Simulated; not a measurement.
**H₅PSSi₂: single points with varied inputs**

How do the results and run time of H₅PSSi₂ respond when the settings are drawn wide?

Program: an electronic-structure code, Gaussian basis. Level of theory: the settings change from run to run. These are calculated values, not measurements.

## 1. The relaxed structure

The structure was relaxed beforehand with PBE0-D4 in a triple-zeta def2 set.

SMILES `S[SiH]1[SiH2]P1`, 9 atoms, charge 0, spin multiplicity 1.

Atoms are counted from 1 here; the program's logs count them from 0.

Bond lengths: S1–Si2 2.125 Å, S1–H5 1.346 Å, Si2–Si3 2.259 Å, Si2–P4 2.275 Å, Si2–H6 1.482 Å, Si3–P4 2.285 Å, Si3–H7 1.481 Å, Si3–H8 1.480 Å, P4–H9 1.426 Å. Angles: Si2–S1–H5 95.5°, S1–Si2–Si3 115.5°, S1–Si2–P4 115.1°, S1–Si2–H6 115.4°, Si3–Si2–P4 60.5°, Si3–Si2–H6 122.7°, P4–Si2–H6 116.1°, Si2–Si3–P4 60.1°, Si2–Si3–H7 122.1°, Si2–Si3–H8 119.0°, P4–Si3–H7 116.7°, P4–Si3–H8 114.2°, H7–Si3–H8 113.6°, Si2–P4–Si3 59.4°, Si2–P4–H9 89.3°, Si3–P4–H9 89.7°.

As a file:

```csv
atom,x (Å),y (Å),z (Å)
S1,-2.3121,1.0669,-0.1190
Si2,-0.2594,0.7348,0.3189
Si3,0.3778,-1.4314,0.4015
P4,0.9618,-0.1388,-1.3902
H5,-2.0977,2.0577,-1.0039
H6,0.4001,1.7938,1.1181
H7,1.4791,-1.8942,1.2765
H8,-0.6154,-2.4848,0.0930
H9,2.1546,0.2499,-0.7119
```

## 2. revPBE/aug-cc-pVTZ

This run has unrestricted orbitals, D3(BJ) dispersion, high accuracy.

Input file in.yaml:

```yaml
crystal:
  periodic: [false, false, false]
  atoms:
    - {symbol: S, position_ang: [-2.312098, 1.066896, -0.118950]}
    - {symbol: Si, position_ang: [-0.259430, 0.734759, 0.318921]}
    - {symbol: Si, position_ang: [0.377756, -1.431381, 0.401501]}
    - {symbol: P, position_ang: [0.961769, -0.138791, -1.390171]}
    - {symbol: H, position_ang: [-2.097696, 2.057679, -1.003863]}
    - {symbol: H, position_ang: [0.400122, 1.793761, 1.118053]}
    - {symbol: H, position_ang: [1.479061, -1.894208, 1.276483]}
    - {symbol: H, position_ang: [-0.615391, -2.484847, 0.093013]}
    - {symbol: H, position_ang: [2.154609, 0.249932, -0.711888]}
basis:
  gaussian: {orbitals: aug-cc-pVTZ}
magnetization: {spin_polarized: true, initial_magnetization: 0}
hamiltonian: {xc: {name: revPBE}, dispersion: d3bj}
accuracy: high
output: {forces: true}
```

Started as:

```bash
dft run in.yaml --threads 2 --pin off --events-out ev --progress --plain --max-ram 4352MiB
```

Standard output, cut to the lines that bear on the results:

```text
Functional definition: revPBE
  name "revPBE"
  cite "Zhang & Yang, Phys. Rev. Lett. 80, 890 (1998) doi:10.1103/PhysRevLett.80.890"
  cite "Perdew, Burke & Ernzerhof, Phys. Rev. Lett. 77, 3865 (1996) doi:10.1103/PhysRevLett.77.3865"
[...]
4786 factors; integrals over basis functions are off by at most 3.4e-9 eV
[...]
mean field -35955.83984681 eV, -1321.3527426265 hartree, gradient 3.9e-8 eV, S^2 0.000000; 0 other end points of the search recorded, 0 dependent functions left out
[...]
reference -35955.83985757 eV, -1321.3527430219 hartree; 32, 32 occupied and 283, 283 virtual orbitals, 4786 factors
Total energy: -35956.52470807 eV, -1321.3779108139 hartree
Atom 0 at    -2.312098     1.066896    -0.118950 Å, force    -0.486679    -0.171218     0.121792 eV/Å
Atom 1 at    -0.259430     0.734759     0.318921 Å, force     0.079366     0.123434     0.199643 eV/Å
Atom 2 at     0.377756    -1.431381     0.401501 Å, force    -0.021411    -0.183114     0.171661 eV/Å
Atom 3 at     0.961769    -0.138791    -1.390171 Å, force     0.027495    -0.022531    -0.596956 eV/Å
Atom 4 at    -2.097696     2.057679    -1.003863 Å, force     0.042115     0.246441    -0.225343 eV/Å
Atom 5 at     0.400122     1.793761     1.118053 Å, force     0.114128     0.167042     0.134089 eV/Å
Atom 6 at     1.479061    -1.894208     1.276483 Å, force     0.171494    -0.072739     0.136686 eV/Å
Atom 7 at    -0.615391    -2.484847     0.093013 Å, force    -0.152228    -0.158826    -0.055608 eV/Å
Atom 8 at     2.154609     0.249932    -0.711888 Å, force     0.225720     0.071511     0.114036 eV/Å
Dipole moment:     0.131836     0.077111     0.100658 e Å
```

It took 37 s on 2 threads of Intel Xeon 6975P-C, shared host; peak memory 3.1 GiB.

Largest force 0.598 eV/Å, dipole 0.88 D, ⟨S²⟩ 0.000.

## 3. BLYP/ANO-RCC-VTZP

Options: multiplicity 3.

in.yaml, as its differences from that of step 2:

```diff
@@ -13,6 +13,5 @@
 basis:
-  gaussian: {orbitals: aug-cc-pVTZ}
-magnetization: {spin_polarized: true, initial_magnetization: 0}
-hamiltonian: {xc: {name: revPBE}, dispersion: d3bj}
-accuracy: high
+  gaussian: {orbitals: ANO-RCC-VTZP}
+magnetization: {spin_polarized: true, initial_magnetization: 2}
+hamiltonian: {xc: {name: BLYP}}
 output: {forces: true}
```

Launched as before.

Standard output, cut to the lines that bear on the results:

```text
Functional definition: BLYP
  name "BLYP"
  cite "Becke, Phys. Rev. A 38, 3098 (1988) doi:10.1103/PhysRevA.38.3098"
  cite "Lee, Yang & Parr, Phys. Rev. B 37, 785 (1988) doi:10.1103/PhysRevB.37.785"
[...]
1642 factors; their error is unknown
[...]
mean field -36043.69065622 eV, -1324.5812003252 hartree, gradient 1.0e-5 eV, S^2 2.004394; 10 other end points of the search recorded, 0 dependent functions left out
[...]
reference -36043.69107752 eV, -1324.5812158076 hartree; 33, 31 occupied and 173, 175 virtual orbitals, 1642 factors
Total energy: -36043.69107752 eV, -1324.5812158076 hartree
Relativity: scalar
Atom 0 at    -2.312098     1.066896    -0.118950 Å, force    -0.514187    -0.263727     0.270728 eV/Å
Atom 1 at    -0.259430     0.734759     0.318921 Å, force     0.004393     0.786840    -0.321291 eV/Å
Atom 2 at     0.377756    -1.431381     0.401501 Å, force     0.589739    -0.668679    -0.753915 eV/Å
Atom 3 at     0.961769    -0.138791    -1.390171 Å, force    -0.783110    -0.449527    -0.113863 eV/Å
Atom 4 at    -2.097696     2.057679    -1.003863 Å, force    -0.027400     0.679775    -0.367897 eV/Å
Atom 5 at     0.400122     1.793761     1.118053 Å, force    -0.187380     0.356643     0.513317 eV/Å
Atom 6 at     1.479061    -1.894208     1.276483 Å, force     0.170518    -0.428926     0.680323 eV/Å
Atom 7 at    -0.615391    -2.484847     0.093013 Å, force    -0.011714    -0.161094     0.131341 eV/Å
Atom 8 at     2.154609     0.249932    -0.711888 Å, force     0.759140     0.148695    -0.038744 eV/Å
Dipole moment:     0.193985    -0.079120    -0.012057 e Å
```

It took 31 s on 2 threads of Intel Xeon 6975P-C, shared host; peak memory 0.76 GiB.

Largest force 1.168 eV/Å, dipole 1.01 D, ⟨S²⟩ 2.004.

## 4. r2SCANh/def2-TZVP

This run has atoms shaken by 0.15 Å, high accuracy.

Input file in.yaml:

```yaml
crystal:
  periodic: [false, false, false]
  atoms:
    - {symbol: S, position_ang: [-2.306055, 1.046316, -0.206486]}
    - {symbol: Si, position_ang: [-0.385482, 0.653277, 0.268501]}
    - {symbol: Si, position_ang: [0.499883, -1.371782, 0.639343]}
    - {symbol: P, position_ang: [0.848781, -0.069663, -1.240548]}
    - {symbol: H, position_ang: [-2.042205, 1.998761, -1.040443]}
    - {symbol: H, position_ang: [0.410954, 2.016074, 1.259801]}
    - {symbol: H, position_ang: [1.478934, -2.008433, 1.396101]}
    - {symbol: H, position_ang: [-0.647387, -2.549374, 0.038102]}
    - {symbol: H, position_ang: [1.962973, 0.543745, -0.378010]}
basis:
  gaussian: {orbitals: def2-TZVP}
hamiltonian: {xc: {name: r2SCANh}}
accuracy: high
output: {forces: true}
```

Same command.

Standard output, cut to the lines that bear on the results:

```text
Functional definition: r2SCANh
  name "r2SCANh"
  cite "Bursch, Neugebauer, Ehlert & Grimme, J. Chem. Phys. 156, 134105 (2022) doi:10.1063/5.0086040"
  cite "Furness, Kaplan, Ning, Perdew & Sun, J. Phys. Chem. Lett. 11, 8208 (2020) doi:10.1021/acs.jpclett.0c02405"
  cite "Furness, Kaplan, Ning, Perdew & Sun, J. Phys. Chem. Lett. 11, 9248 (2020) doi:10.1021/acs.jpclett.0c03077"
  parent r2scan
[...]
3219 factors; integrals over basis functions are off by at most 4.9e-9 eV
[...]
mean field -35957.32622875 eV, -1321.4073661555 hartree, gradient 5.6e-8 eV, S^2 0.000000; 0 other end points of the search recorded, 0 dependent functions left out
[...]
reference -35957.32622960 eV, -1321.4073661866 hartree; 32, 32 occupied and 146, 146 virtual orbitals, 3219 factors
Total energy: -35957.32622960 eV, -1321.4073661866 hartree
Atom 0 at    -2.306055     1.046316    -0.206486 Å, force    -2.562528    -0.962478     0.751787 eV/Å
Atom 1 at    -0.385482     0.653277     0.268501 Å, force     1.835404     3.285382     4.254277 eV/Å
Atom 2 at     0.499883    -1.371782     0.639343 Å, force    -4.000760    -1.387220    -2.658272 eV/Å
Atom 3 at     0.848781    -0.069663    -1.240548 Å, force     3.442181    -0.547780    -0.751950 eV/Å
Atom 4 at    -2.042205     1.998761    -1.040443 Å, force     0.443333     1.072294    -0.987348 eV/Å
Atom 5 at     0.410954     2.016074     1.259801 Å, force    -1.333671    -2.111563    -1.559543 eV/Å
Atom 6 at     1.478934    -2.008433     1.396101 Å, force     1.475147    -0.502305     1.050430 eV/Å
Atom 7 at    -0.647387    -2.549374     0.038102 Å, force     1.803090     1.706316     1.071104 eV/Å
Atom 8 at     1.962973     0.543745    -0.378010 Å, force    -1.102196    -0.552644    -1.170484 eV/Å
Dipole moment:     0.112621     0.064239     0.020727 e Å
```

It took 17 s on 2 threads of Intel Xeon 6975P-C, shared host; peak memory 1 GiB.

Largest force 5.680 eV/Å, dipole 0.63 D.

## 5. BLYP/def2-TZVPD

Input file in.yaml:

```yaml
crystal:
  periodic: [false, false, false]
  atoms:
    - {symbol: S, position_ang: [-2.312098, 1.066896, -0.118950]}
    - {symbol: Si, position_ang: [-0.259430, 0.734759, 0.318921]}
    - {symbol: Si, position_ang: [0.377756, -1.431381, 0.401501]}
    - {symbol: P, position_ang: [0.961769, -0.138791, -1.390171]}
    - {symbol: H, position_ang: [-2.097696, 2.057679, -1.003863]}
    - {symbol: H, position_ang: [0.400122, 1.793761, 1.118053]}
    - {symbol: H, position_ang: [1.479061, -1.894208, 1.276483]}
    - {symbol: H, position_ang: [-0.615391, -2.484847, 0.093013]}
    - {symbol: H, position_ang: [2.154609, 0.249932, -0.711888]}
basis:
  gaussian: {orbitals: def2-TZVPD}
hamiltonian: {xc: {name: BLYP}}
output: {forces: true}
```

Launched as before.

Standard output, cut to the lines that bear on the results:

```text
Functional definition: BLYP
  name "BLYP"
  cite "Becke, Phys. Rev. A 38, 3098 (1988) doi:10.1103/PhysRevA.38.3098"
  cite "Lee, Yang & Parr, Phys. Rev. B 37, 785 (1988) doi:10.1103/PhysRevB.37.785"
[...]
1373 factors; their error is unknown
[...]
mean field -35961.79063524 eV, -1321.5714300680 hartree, gradient 4.9e-5 eV, S^2 0.000000; 0 other end points of the search recorded, 0 dependent functions left out
[...]
reference -35961.79106338 eV, -1321.5714458016 hartree; 32, 32 occupied and 188, 188 virtual orbitals, 1373 factors
Total energy: -35961.79106338 eV, -1321.5714458016 hartree
Atom 0 at    -2.312098     1.066896    -0.118950 Å, force    -0.516100    -0.073051     0.085823 eV/Å
Atom 1 at    -0.259430     0.734759     0.318921 Å, force     0.133774     0.188187     0.303779 eV/Å
Atom 2 at     0.377756    -1.431381     0.401501 Å, force    -0.022964    -0.342095     0.254077 eV/Å
Atom 3 at     0.961769    -0.138791    -1.390171 Å, force     0.201624     0.019990    -0.583803 eV/Å
Atom 4 at    -2.097696     2.057679    -1.003863 Å, force    -0.010873     0.216900    -0.192803 eV/Å
Atom 5 at     0.400122     1.793761     1.118053 Å, force     0.040879     0.071812     0.063037 eV/Å
Atom 6 at     1.479061    -1.894208     1.276483 Å, force     0.046216    -0.052644     0.053195 eV/Å
Atom 7 at    -0.615391    -2.484847     0.093013 Å, force    -0.037528    -0.074797    -0.002764 eV/Å
Atom 8 at     2.154609     0.249932    -0.711888 Å, force     0.164972     0.045698     0.019458 eV/Å
Dipole moment:     0.123967     0.070617     0.096976 e Å
```

Wall time 2.9 s (2 threads of Intel Xeon 6975P-C, shared host).

Largest force 0.618 eV/Å, dipole 0.83 D.

## 6. PBE/def2-mTZVPP

Set apart from the defaults: coordinates scaled by 0.92, D3(BJ) with three-body dispersion.

Input file in.yaml:

```yaml
crystal:
  periodic: [false, false, false]
  atoms:
    - {symbol: S, position_ang: [-2.127130, 0.981544, -0.109434]}
    - {symbol: Si, position_ang: [-0.238676, 0.675978, 0.293407]}
    - {symbol: Si, position_ang: [0.347535, -1.316870, 0.369381]}
    - {symbol: P, position_ang: [0.884827, -0.127688, -1.278958]}
    - {symbol: H, position_ang: [-1.929880, 1.893065, -0.923554]}
    - {symbol: H, position_ang: [0.368112, 1.650261, 1.028609]}
    - {symbol: H, position_ang: [1.360736, -1.742671, 1.174364]}
    - {symbol: H, position_ang: [-0.566160, -2.286059, 0.085572]}
    - {symbol: H, position_ang: [1.982240, 0.229938, -0.654937]}
basis:
  gaussian: {orbitals: def2-mTZVPP}
hamiltonian: {xc: {name: PBE}, dispersion: d3bjatm}
```

The command is unchanged.

Standard output:

```text
Functional definition: PBE
  name "PBE"
  cite "Perdew, Burke & Ernzerhof, Phys. Rev. Lett. 77, 3865 (1996) doi:10.1103/PhysRevLett.77.3865"
  parent pbe
  parameter kappa = 0.804
  parameter beta = 0.06672455060314922
  exchange = pbe_x(kappa = kappa, mu = beta*pi^2/3)
  correlation = pbe_c(beta = beta)
1273 factors; their error is unknown
mean field evaluation 1: about -35938.9957 eV, gradient 3.2e1 eV
mean field evaluation 2: about -35936.1234 eV, gradient 4.4e1 eV
mean field evaluation 4: about -35942.5367 eV, gradient 2.5e0 eV
mean field evaluation 8: about -35942.5501 eV, gradient 4.3e-2 eV
mean field evaluation 16: about -35942.5201 eV, gradient 6.1e-5 eV
mean field -35942.52013372 eV, -1320.8632521990 hartree, gradient 6.1e-5 eV, S^2 0.000000; 0 other end points of the search recorded, 0 dependent functions left out
reference -35942.52017598 eV, -1320.8632537521 hartree; 32, 32 occupied and 101, 101 virtual orbitals, 1273 factors
Total energy: -35942.83927102 eV, -1320.8749802786 hartree
```

Run time: 1.1 s. Hardware: 2 threads of Intel Xeon 6975P-C, shared host.

## 7. CCSD(T)/STO-3G

Set apart from the defaults: high accuracy.

Input file in.yaml:

```yaml
crystal:
  periodic: [false, false, false]
  atoms:
    - {symbol: S, position_ang: [-2.312098, 1.066896, -0.118950]}
    - {symbol: Si, position_ang: [-0.259430, 0.734759, 0.318921]}
    - {symbol: Si, position_ang: [0.377756, -1.431381, 0.401501]}
    - {symbol: P, position_ang: [0.961769, -0.138791, -1.390171]}
    - {symbol: H, position_ang: [-2.097696, 2.057679, -1.003863]}
    - {symbol: H, position_ang: [0.400122, 1.793761, 1.118053]}
    - {symbol: H, position_ang: [1.479061, -1.894208, 1.276483]}
    - {symbol: H, position_ang: [-0.615391, -2.484847, 0.093013]}
    - {symbol: H, position_ang: [2.154609, 0.249932, -0.711888]}
basis:
  gaussian: {orbitals: STO-3G}
hamiltonian: {xc: {name: HF}}
correlation: {method: ccsd_t}
accuracy: high
```

The command is unchanged.

Standard output, cut to the lines that bear on the results:

```text
Functional definition: HF
  name "HF"
  cite "Fock, Z. Phys. 61, 126 (1930) doi:10.1007/BF01340294"
  parent pbe
[...]
845 factors; integrals over basis functions are off by at most 5.1e-9 eV
[...]
mean field -35488.82007287 eV, -1304.1900824917 hartree, gradient 6.0e-8 eV, S^2 0.000000; 0 other end points of the search recorded, 0 dependent functions left out
20 core orbitals not correlated: weight in the atoms' cores, before any rotation towards them, 0.999 or more for the frozen orbitals, at most 0.000 for the correlated occupied ones
reference -35488.82007287 eV, -1304.1900824917 hartree; 12, 12 occupied and 9, 9 virtual orbitals, 845 factors
second order -3.84139775 eV of doubles, -0.00000000 eV of singles
cycle   1  -4.76840460 eV  change   -9.3e-1 eV  update   8.6e-2
[...]
cycle  19  -5.25828692 eV  change  -2.4e-10 eV  update   1.1e-9
perturbative correction -0.06784916 eV, -0.0024934105 hartree
Total energy: -35494.14620895 eV, -1304.3858143823 hartree
```

Wall time 0.35 s (2 threads of Intel Xeon 6975P-C, shared host).

T1 0.006.

## 8. wB97M-V/cc-pVTZ-DK

in.yaml, as its differences from that of step 7:

```diff
@@ -13,5 +13,4 @@
 basis:
-  gaussian: {orbitals: STO-3G}
-hamiltonian: {xc: {name: HF}}
-correlation: {method: ccsd_t}
-accuracy: high
+  gaussian: {orbitals: cc-pVTZ-DK}
+hamiltonian: {xc: {name: wB97M-V}}
+output: {forces: true}
```

Launched as before.

Standard output, cut to the lines that bear on the results:

```text
Functional definition: wB97M-V
  name "wB97M-V"
  cite "Mardirossian & Head-Gordon, J. Chem. Phys. 144, 214110 (2016) doi:10.1063/1.4952647"
  cite "Becke, J. Chem. Phys. 107, 8554 (1997) doi:10.1063/1.475007"
  cite "Vydrov & Van Voorhis, J. Chem. Phys. 133, 244103 (2010) doi:10.1063/1.3521275"
  # Of w^i u^j: cxij and so on, Table III.
[...]
  gx(w, u) = 1 - cx + cx01*u + cx10*w
  gss(w, u) = css00 + css04*u^4 + css10*w + css20*w^2 + css43*w^4*u^3
  gos(w, u) = cos00 + cos10*w + (cos20 + cos21*u)*w^2 + (cos60 + cos61*u)*w^6
[...]
      + integral(e_c_pw_mod_opposite_spin*gos(b97_w_opposite, b97_u_opposite)) + vv10(b, c)
1417 factors; their error is unknown
299 factors; integrals over basis functions are off by at most 1.2e-5 eV
[...]
Total energy: -36044.43817081 eV, -1324.6086709796 hartree
Relativity: scalar
Atom 0 at    -2.312098     1.066896    -0.118950 Å, force    -0.177009     0.052325    -0.061006 eV/Å
Atom 1 at    -0.259430     0.734759     0.318921 Å, force     0.209862     0.072197     0.159976 eV/Å
Atom 2 at     0.377756    -1.431381     0.401501 Å, force     0.002986    -0.161662     0.115730 eV/Å
Atom 3 at     0.961769    -0.138791    -1.390171 Å, force     0.085070     0.031354    -0.086624 eV/Å
Atom 4 at    -2.097696     2.057679    -1.003863 Å, force     0.006257    -0.023562     0.021943 eV/Å
Atom 5 at     0.400122     1.793761     1.118053 Å, force    -0.063413    -0.091203    -0.075254 eV/Å
Atom 6 at     1.479061    -1.894208     1.276483 Å, force    -0.098527     0.043000    -0.085550 eV/Å
Atom 7 at    -0.615391    -2.484847     0.093013 Å, force     0.084531     0.094029     0.025003 eV/Å
Atom 8 at     2.154609     0.249932    -0.711888 Å, force    -0.049757    -0.016478    -0.014218 eV/Å
Dipole moment:     0.122646     0.078917     0.110325 e Å
```

Run time: 9 s. Hardware: 2 threads of Intel Xeon 6975P-C, shared host; peak memory 0.79 GiB.

Largest force 0.274 eV/Å, dipole 0.88 D.

## 9. PBE-QIDH/cc-pVTZ

This run has unrestricted orbitals, finite nuclei.

in.yaml, as its differences from that of step 8:

```diff
@@ -13,4 +13,5 @@
 basis:
-  gaussian: {orbitals: cc-pVTZ-DK}
-hamiltonian: {xc: {name: wB97M-V}}
+  gaussian: {orbitals: cc-pVTZ, nuclear_model: gaussian}
+magnetization: {spin_polarized: true, initial_magnetization: 0}
+hamiltonian: {xc: {name: PBE-QIDH}}
 output: {forces: true}
```

Launched as before.

Standard output, cut to the lines that bear on the results:

```text
Functional definition: PBE-QIDH
  name "PBE-QIDH"
  cite "Brémond, Sancho-García, Pérez-Jiménez & Adamo, J. Chem. Phys. 141, 031101 (2014) doi:10.1063/1.4890314"
  cite "Perdew, Burke & Ernzerhof, Phys. Rev. Lett. 77, 3865 (1996) doi:10.1103/PhysRevLett.77.3865"
[...]
1177 factors; integrals over basis functions are off by at most 9.6e-4 eV
[...]
mean field -35933.54925207 eV, -1320.5335783790 hartree, gradient 4.9e-6 eV, S^2 0.000000; 0 other end points of the search recorded, 0 dependent functions left out
20 core orbitals not correlated: weight in the atoms' cores, before any rotation towards them, 1.000 or more for the frozen orbitals, at most 0.000 for the correlated occupied ones
reference -35933.54926544 eV, -1320.5335788704 hartree; 12, 12 occupied and 174, 174 virtual orbitals, 1177 factors
second order -17.87240900 eV of doubles, -0.00000000 eV of singles
[...]
Total energy: -35939.50673511 eV, -1320.7525118425 hartree
Atom 0 at    -2.312098     1.066896    -0.118950 Å, force     0.015684     0.136084    -0.115219 eV/Å
Atom 1 at    -0.259430     0.734759     0.318921 Å, force     0.054683     0.054636     0.065998 eV/Å
Atom 2 at     0.377756    -1.431381     0.401501 Å, force     0.009293    -0.108767     0.058273 eV/Å
Atom 3 at     0.961769    -0.138791    -1.390171 Å, force     0.102594     0.037744     0.054072 eV/Å
Atom 4 at    -2.097696     2.057679    -1.003863 Å, force    -0.022267    -0.124170     0.111690 eV/Å
Atom 5 at     0.400122     1.793761     1.118053 Å, force    -0.052685    -0.071862    -0.065658 eV/Å
Atom 6 at     1.479061    -1.894208     1.276483 Å, force    -0.073918     0.034003    -0.071763 eV/Å
Atom 7 at    -0.615391    -2.484847     0.093013 Å, force     0.070940     0.076862     0.017827 eV/Å
Atom 8 at     2.154609     0.249932    -0.711888 Å, force    -0.104325    -0.034529    -0.055219 eV/Å
Dipole moment:     0.141096     0.087410     0.123858 e Å
```

Run time: 17 s. Hardware: 2 threads of Intel Xeon 6975P-C, shared host; peak memory 1 GiB.

Largest force 0.179 eV/Å, dipole 0.99 D, ⟨S²⟩ 0.000.

## 10. The runs in one table

```csv
level,charge,multiplicity,geometry,functions,energy (eV),time
revPBE/aug-cc-pVTZ,0,1,relaxed,315,-35956.525,37 s
BLYP/ANO-RCC-VTZP,0,3,relaxed,206,-36043.691,31 s
r2SCANh/def2-TZVP,0,1,shaken,178,-35957.326,17 s
BLYP/def2-TZVPD,0,1,relaxed,220,-35961.791,2.9 s
PBE/def2-mTZVPP,0,1,scaled,133,-35942.839,1.1 s
CCSD(T)/STO-3G,0,1,relaxed,41,-35494.146,0.35 s
wB97M-V/cc-pVTZ-DK,0,1,relaxed,206,-36044.438,9 s
PBE-QIDH/cc-pVTZ,0,1,relaxed,206,-35939.507,17 s
```

## 11. Outcome

| quantity | value |
| --- | --- |
| runs | 8 |
| quickest | CCSD(T)/STO-3G, 0.35 s |
| slowest | revPBE/aug-cc-pVTZ, 37 s |
| spread of total energies, same state and geometry | 550.3 eV |
| dipole, same state and geometry | 0.83 to 0.99 D |

**Reading.** Run time spans a factor of 106, from CCSD(T)/STO-3G to revPBE/aug-cc-pVTZ. The jobs differ in tasks and options as well as level. The totals spread over 550 eV; they can't be compared across methods or bases. Some of these runs are scalar-relativistic and others not, which shifts the totals of all-electron atoms past neon by eV; core potentials, where a basis has them, take the core out of the total altogether. At the PBE0-D4/def2-TZVP geometry and in the same state, runs without warnings or point charges leave forces up to 0.62 eV/Å (BLYP/def2-TZVPD), against 5.7 eV/Å where the atoms were moved. At that geometry and state the dipole changes by 20 % between the lowest and highest value.
